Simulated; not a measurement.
# YIr2Si2 (I4/mmm): further runs on one cell

Aim: for YIr2Si2 (I4/mmm) in the cell below, make these runs: field gradients and densities at the nuclei; the cell as listed in the source, atoms relaxed.

The COD entry's cell or inner coordinates are ideal or old and differ from later refinements, so a difference from it is no clean test against experiment.

Program: an electronic-structure code. Level of theory: DFT r²SCAN, scalar-relativistic, plane waves, PAW. These are calculated values, not measurements.

### 1 The starting structure

Symmetry: I4/mmm, No. 139, tetragonal system. The conventional cell has a = 4.064 Å, b = 4.064 Å, c = 9.925 Å, α = 90.00°, β = 90.00°, γ = 90.00°. Y (site symmetry 4/mmm) is surrounded by 8 Si at 3.12 Å and 8 Ir at 3.21 Å. Si (site symmetry 4mm) has 4 Ir at 2.39 Å and 1 Si at 2.43 Å and 4 Y at 3.12 Å as nearest neighbours. Ir (site symmetry -4m2) is surrounded by 4 Si at 2.39 Å.

Coordinates:

```
CELL_PARAMETERS angstrom
-2.03214 2.03214 4.96240
2.03214 -2.03214 4.96240
2.03214 2.03214 -4.96240
ATOMIC_POSITIONS crystal
Y 0.00000 0.00000 0.00000
Si 0.37765 0.37765 0.00000
Si 0.62235 0.62235 0.00000
Ir 0.75000 0.25000 0.50000
Ir 0.25000 0.75000 0.50000
```

An earlier run at r²SCAN left this cell at 16.394 Å³/atom and -0.01 GPa (14×14×14 mesh).

### 2 Field gradients and densities at the nuclei

Contents of input.yaml:

```yaml
crystal:
  lattice:
    - [-2.0321441503, 2.0321441503, 4.9624048363]
    - [2.0321441503, -2.0321441503, 4.9624048363]
    - [2.0321441503, 2.0321441503, -4.9624048363]
  atoms:
    - { symbol: "Y", position: [0.0, 0.0, 0.0] }
    - { symbol: Si, position: [0.3776475698, 0.3776475698, 0.0] }
    - { symbol: Si, position: [0.6223524302, 0.6223524302, 0.0] }
    - { symbol: Ir, position: [0.75, 0.25, 0.5] }
    - { symbol: Ir, position: [0.25, 0.75, 0.5] }
basis:
  ecutwfc: 500
  ecutrho_ratio: 4
kpoints:
  mp_grid: { grid: [14, 14, 14] }
hamiltonian:
  xc: r2scan
scf:
  occupations: { method: gaussian, width: 0.05 }
output:
  forces: true
  stress: true
  eigenvalues: true
  efg: { contact_densities: true, quadrupole_moments_barn: { Ir: 0.751 } }
```

Started as:

```sh
dft run input.yaml --threads 4 --pin off --max-ram 10240MiB --backend cpu --events-out ev --progress --plain --runs-dir out
```

Log:

```text
Warning: RAYON_NUM_THREADS=4 ignored (pool sized by the plan → 4); use --threads N
Y, Ir: output.efg is read without spin–orbit coupling, which moves field gradients at and beside such atoms by some per cent and up to a factor of two; PAW files take it under magnetization.noncollinear and magnetization.spin_orbit
Engine: dft, aarch64-unknown-linux-gnu
Pseudopotentials: kind: paw
Pseudopotential: Y, paw, valence charge 11, recommended cutoff 500 eV (meta_gga), Y.paw
Pseudopotential: Si, paw, valence charge 4, recommended cutoff 500 eV (meta_gga), Si.paw
Pseudopotential: Ir, paw, valence charge 17, recommended cutoff 500 eV (meta_gga), Ir.paw
Functional definition: r2SCAN
  parameter k0 = 0.174
  parameter k1 = 0.065
  parameter a1 = 4.9479
  exchange = r2scan_x(k0 = k0, k1 = k1, a1 = a1)
  correlation = r2scan_c
Crystal: 5 atoms, lattice volume = 81.971 Å³
Basis set: ecut = 500 eV, 2131 PW (Γ), exchange–correlation on 180×180×180 points (64 copies of the dense FFT grid, shifted against one another)
Bands: 32, of which v1, the nominal top of the filled ones, is band 27 counted from 1 (26 counted from 0)
Symmetry: 16 space group operations
Space group: I4/mmm (ITA 139), of the structure as read, at distance tolerance 4.3e-5 Å
k-points: 244 of 2744
Non-local potential: Y, projectors of the file, l = 0: 3, l = 1: 2, l = 2: 2, l = 3: 1
Non-local potential: Si, projectors of the file, l = 0: 2, l = 1: 2, l = 2: 2
Non-local potential: Ir, projectors of the file, l = 0: 3, l = 1: 2, l = 2: 2, l = 3: 1
PAW form: soft (Blöchl's): semilocal exchange-correlation on the pseudo side does not see the compensation charge
PAW frozen core: Y, regenerated for the run's functional (the file was generated under x = pbe(κ = 0.804, μ = 0.2195149727645171), c = pbe(β = 0.06672455060314922))
PAW frozen core: Si, regenerated for the run's functional (the file was generated under x = pbe(κ = 0.804, μ = 0.2195149727645171), c = pbe(β = 0.06672455060314922))
PAW frozen core: Ir, regenerated for the run's functional (the file was generated under x = pbe(κ = 0.804, μ = 0.2195149727645171), c = pbe(β = 0.06672455060314922))
PAW one-centre angular grid: Y, 590 points (default); XC on 160 Gauss nodes
PAW one-centre angular grid: Si, 302 points (default); XC on 160 Gauss nodes
PAW one-centre angular grid: Ir, 590 points (default); XC on 160 Gauss nodes
Initial density: superposition of atomic densities (neutral atoms: chi_scale 0, normalization atom), corrected by the library's trained network
Initial wavefunctions: pseudopotential atomic-orbital guess
Functional: x = r2scan, c = r2scan; τ floored in thin density (d = 2e-4 eV/Å³)
SCF iter   1: F=—  HF=-29041.169595 eV  |F-HF|=—  |Δ(HF+E_count)|=         —  Δρ=1.39e-2  dr2=3.19e-1  dr2_τ=1.72e-1  ethr=1.77e-3  ⟨swp⟩=6.0  Hψ=32372  notcnv=0
preconditioner: auto → Kerker (q_TF=auto, 2.537 Å⁻¹)  [metal: Δε(μ)=0.006 eV  Ē_g=10.598 eV  σ=0.050 eV  W_gap=0.06  n_scr=32 (ndim 8)  ℏωp=24.3 eV  f_vac=0.000  D(μ)=1.96/eV (n_scr^D=10)]
SCF iter   2: F=—  HF=-29041.206082 eV  |F-HF|=—  |Δ(HF+E_count)|=   3.65e-2  Δρ=5.21e-3  dr2=3.91e-2  dr2_τ=9.25e-3  ethr=6.02e-4  ⟨swp⟩=2.8  Hψ=13868  notcnv=0  defer=292
SCF iter   3: F=—  HF=-29041.204412 eV  |F-HF|=—  |Δ(HF+E_count)|=   1.67e-3  Δρ=2.42e-3  dr2=7.60e-3  dr2_τ=2.53e-4  ethr=7.37e-5  ⟨swp⟩=2.1  Hψ=9441  notcnv=0  defer=292
SCF iter   4: F=—  HF=-29041.203582 eV  |F-HF|=—  |Δ(HF+E_count)|=   8.29e-4  Δρ=4.68e-4  dr2=1.98e-4  dr2_τ=6.22e-6  ethr=1.43e-5  ⟨swp⟩=2.5  Hψ=12227  notcnv=0  defer=292
SCF iter   5: F=—  HF=-29041.203611 eV  |F-HF|=—  |Δ(HF+E_count)|=   2.81e-5  Δρ=9.27e-5  dr2=8.31e-6  dr2_τ=1.03e-6  ethr=3.73e-7  ⟨swp⟩=2.0  Hψ=11574  notcnv=0  defer=292
SCF iter   6: F=—  HF=-29041.203632 eV  |F-HF|=—  |Δ(HF+E_count)|=   2.10e-5  Δρ=2.34e-5  dr2=4.75e-7  dr2_τ=4.34e-8  ethr=1.57e-8  ⟨swp⟩=2.0  Hψ=11362  notcnv=0  defer=290
SCF iter   7: F=-29041.203632 eV  HF=-29041.203632 eV  |F-HF|=1.38e-8  |Δ(HF+E_count)|=   2.39e-7  Δρ=5.19e-6  dr2=3.73e-8  dr2_τ=1.81e-9  ethr=1.89e-10  ⟨swp⟩=10.6  Hψ=34417  notcnv=0
SCF 1 converged in 7 iterations: F = -29041.203632 eV  dr2 = 3.73e-8
SCF converged after 7 iterations
Free energy (F): -29041.203632 eV
Harris-Foulkes:  -29041.203632 eV  (|F-HF|=1.38e-8)
Internal energy: -29041.200678 eV  (E = F + TS)
E sigma→0 (E₀):  -29041.202155 eV
Entropy (-TS):   -0.002954 eV (-0.591 meV/atom)
Fermi energy:    16.423270 eV
--- Per-component energies (eV) ---
  E_band       = -484.707700
  E_kinetic    = 1643.894956
  E_local      = -4369.071004  (includes V_loc(G=0)·N_el)
  E_nonlocal   = 244.608493
  E_hartree    = 1735.341872
  E_xc         = -788.265937
  E_vxc        = -998.743754  (∫ρ·V_xc dr)
  E_paw        = -22380.435628  (= ΣΔE_a)
  E_vpaw       = -534.650488  (= ΣTr[D̂ρ^β])
  E_aug_tail   = -0.000018  (compensation charges beyond the density's cutoff)
  E_vtau       = 58.578412  (kinetic-family band-sum trace: ∫τ·v_τ [+ j·A + Jᵃ·Aᵃ] dr)
  E_ewald      = -5126.332806
  E_core_change = -0.940606  (= ΣΔE_core)
  E_smearing   = -0.002954  (= −TS)
  E_closure    = -0.000000  (closes the sum)
  Σ components = -29041.203632   (vs F -29041.203632, Δ=0.00e0)
--- Forces (eV/Å), atoms counted from 1 ---
  atom   1  Y     -0.00000000     0.00000000    -0.00000000
  atom   2  Si    -0.00000000    -0.00000000    -0.00459608
  atom   3  Si     0.00000000    -0.00000000     0.00459608
  atom   4  Ir     0.00000000     0.00000000     0.00000000
  atom   5  Ir     0.00000000     0.00000000     0.00000000
  max |Σ_I F_I| component: 4.16e-17 eV/Å
--- Stress (GPa, compression-positive) ---
       -0.039962       0.000000      -0.000000
        0.000000      -0.039962      -0.000000
        0.000000      -0.000000       0.038921
  P = ⅓ Tr σ = -0.0137 GPa (-0.137 kbar)
--- PAW observables at the nuclei: V_zz in 10²¹ V/m², potentials from the cell's mean, atoms counted from 1 ---
  atom   1  Y  V_zz =    -3.881076   η = 0.0000   by run symmetry: allowed
            electrostatic potential = -5722.691378 V   contact ρ = 443554.958986 e/Å³
  atom   2  Si V_zz =    +0.338308   η = 0.0000   by run symmetry: allowed
            electrostatic potential = -1369.495740 V   contact ρ = 12787.324546 e/Å³
  atom   3  Si V_zz =    +0.338308   η = 0.0000   by run symmetry: allowed
            electrostatic potential = -1369.495740 V   contact ρ = 12787.324546 e/Å³
  atom   4  Ir V_zz =    -3.424308   η = 0.0000   by run symmetry: allowed   C_q = -62.1823 MHz
            electrostatic potential = -15786.622458 V   contact ρ = 11161134.312409 e/Å³
  atom   5  Ir V_zz =    -3.424308   η = 0.0000   by run symmetry: allowed   C_q = -62.1823 MHz
            electrostatic potential = -15786.622458 V   contact ρ = 11161134.312409 e/Å³
--- Band table (eV; the first three rows and the last of 244) ---
  k-point 0: bands = ["-78.0974", "-78.0739", "-34.5816", "-34.5816", "-34.3462", "-34.3462", "-34.2940", "-34.2395", "-27.8183", "-7.1668", "-7.1610", "-7.1610", "3.9248", "7.3277", "8.8701", "10.6470", "10.6778", "10.6778", "12.6843", "13.3760", "13.3760", "13.7827", "14.1618", "15.1124", "15.1761", "15.1761", "15.7874", "17.1548", "18.8081", "18.8081", "19.2995", "20.3079"]
  k-point 1: bands = ["-78.0969", "-78.0745", "-34.5832", "-34.5690", "-34.3597", "-34.3451", "-34.2926", "-34.2407", "-27.8177", "-7.1675", "-7.1659", "-7.1654", "4.0344", "7.3759", "8.9649", "10.4721", "10.7521", "10.8274", "12.4129", "13.0839", "13.6594", "13.7860", "14.1548", "14.9524", "14.9665", "15.1309", "15.7317", "17.2664", "17.9505", "19.0362", "19.7840", "20.6398"]
  k-point 2: bands = ["-78.0952", "-78.0761", "-34.5875", "-34.5335", "-34.3972", "-34.3418", "-34.2887", "-34.2444", "-27.8162", "-7.1848", "-7.1778", "-7.1633", "4.3461", "7.5083", "9.1841", "10.2431", "10.9657", "11.0686", "12.0311", "12.3191", "13.7743", "14.0464", "14.0718", "14.5104", "14.6085", "15.0218", "15.6010", "17.1649", "17.4639", "19.6170", "19.9994", "21.0732"]
  k-point 243: bands = ["-78.0974", "-78.0739", "-34.5816", "-34.5816", "-34.3462", "-34.3462", "-34.2948", "-34.2392", "-27.8164", "-7.1934", "-7.1579", "-7.1579", "5.1155", "5.6244", "9.2229", "10.6500", "10.6500", "10.6900", "11.8045", "12.5559", "12.9165", "12.9165", "15.1694", "15.7476", "15.7476", "16.1532", "17.1546", "18.3190", "18.8271", "20.2188", "20.2188", "20.3081"]
```

It took 26 s on 4 threads of Arm Neoverse V1, shared host; peak memory 1.2 GiB.

Result: volume 16.394 Å³/atom, pressure -0.01 GPa, a metal on this mesh.

```csv
site,Vzz (10²¹ V/m²),η,isotope,CQ (MHz)
Y1,-3.881,0.00,-,-
Si2,0.338,0.00,-,-
Si3,0.338,0.00,-,-
Ir4,-3.424,0.00,193Ir,-62.18
Ir5,-3.424,0.00,193Ir,-62.18
```

(Part 1 of 2 ends here.)
